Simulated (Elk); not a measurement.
A run of Elk 11.2.3 (patched build) is set up as follows.

File elk.in:

```
tasks
  0

xctype
  22

rgkmax
  10.0

gmaxvr
  20.0

lmaxapw
  10

lmaxo
  10

nrmtscf
  1.5

nxlo
  2

lorbcnd
  .true.

nempty
  8

epspot
  1e-06

epsengy
  1e-05

maxscl
  120

stype
  3

swidth
  0.001837466

tforce
  .true.

sppath
  './'

avec
  6.99760743718 0.00000000000 0.00000000000
  -3.49880371859 6.06010580639 0.00000000000
  0.00000000000 0.00000000000 6.98104703658

atoms
  2
  'Te.in'
  1
  0.6653620000 0.3295180000 -0.0056360000   0.000 0.000 0.000
  'Nb.in'
  1
  0.0006730000 -0.0027150000 0.5068540000   0.000 0.000 0.000

ngridk
  8 8 7
```

Te.in

```
 'Te'                                       : spsymb
 'tellurium'                                : spname
  -52.0000                                  : spzn
   232600.5708                              : spmass
  0.277350E-06    2.4700    40.9670    600    : rminsp, rmt, rmaxsp, nrmt
  17                                        : nstsp
   1   0   1   2.00000  T                   : nsp, lsp, ksp, occsp, spcore
   2   0   1   2.00000  T
   2   1   1   2.00000  T
   2   1   2   4.00000  T
   3   0   1   2.00000  T
   3   1   1   2.00000  T
   3   1   2   4.00000  T
   3   2   2   4.00000  T
   3   2   3   6.00000  T
   4   0   1   2.00000  T
   4   1   1   2.00000  T
   4   1   2   4.00000  T
   4   2   2   4.00000  F
   4   2   3   6.00000  F
   5   0   1   2.00000  F
   5   1   1   2.00000  F
   5   1   2   2.00000  F
   1                                        : apword
    0.1500   0  F                           : apwe0, apwdm, apwve
   0                                        : nlx
   5                                        : nlorb
   0   2                                    : lorbl, lorbord
    0.1500   0  F                           : lorbe0, lorbdm, lorbve
    0.1500   1  F
   1   2                                    : lorbl, lorbord
    0.1500   0  F                           : lorbe0, lorbdm, lorbve
    0.1500   1  F
   2   2                                    : lorbl, lorbord
    0.1500   0  F                           : lorbe0, lorbdm, lorbve
    0.1500   1  F
   2   2                                    : lorbl, lorbord
    0.1500   0  F                           : lorbe0, lorbdm, lorbve
   -1.5022   0  T
   0   2                                    : lorbl, lorbord
    0.1500   0  F                           : lorbe0, lorbdm, lorbve
   -0.5594   0  T
```

Contents of Nb.in:

```
 'Nb'                                       : spsymb
 'niobium'                                  : spname
  -41.0000                                  : spzn
   169357.9704                              : spmass
  0.312348E-06    2.4700    48.5558    600    : rminsp, rmt, rmaxsp, nrmt
  15                                        : nstsp
   1   0   1   2.00000  T                   : nsp, lsp, ksp, occsp, spcore
   2   0   1   2.00000  T
   2   1   1   2.00000  T
   2   1   2   4.00000  T
   3   0   1   2.00000  T
   3   1   1   2.00000  T
   3   1   2   4.00000  T
   3   2   2   4.00000  T
   3   2   3   6.00000  T
   4   0   1   2.00000  F
   4   1   1   2.00000  F
   4   1   2   4.00000  F
   4   2   2   3.00000  F
   4   2   3   1.00000  F
   5   0   1   1.00000  F
   1                                        : apword
    0.1500   0  F                           : apwe0, apwdm, apwve
   0                                        : nlx
   6                                        : nlorb
   0   2                                    : lorbl, lorbord
    0.1500   0  F                           : lorbe0, lorbdm, lorbve
    0.1500   1  F
   1   2                                    : lorbl, lorbord
    0.1500   0  F                           : lorbe0, lorbdm, lorbve
    0.1500   1  F
   2   2                                    : lorbl, lorbord
    0.1500   0  F                           : lorbe0, lorbdm, lorbve
    0.1500   1  F
   0   2                                    : lorbl, lorbord
    0.1500   0  F                           : lorbe0, lorbdm, lorbve
   -2.1446   0  T
   1   2                                    : lorbl, lorbord
    0.1500   0  F                           : lorbe0, lorbdm, lorbve
   -1.2440   0  T
   2   2                                    : lorbl, lorbord
    0.1500   0  F                           : lorbe0, lorbdm, lorbve
   -0.1141   0  T
```

Potentials or basis: APW+lo converged.

Run with:

```sh
$ OMP_NUM_THREADS=2 elk
```

(1) Predict the band gap on the k mesh.

(2) Estimate the density of states at the Fermi level.

(3) Estimate the largest force.

## Answers

(1) none (metal or under the smearing width).

(2) 1.40 states/eV per cell.

(3) 0.430 eV/Å.

The PBEsol single point behind this (2 atoms in its input) took 25 min of wall time on 2 threads of Arm Neoverse V1. The host was shared with other jobs.
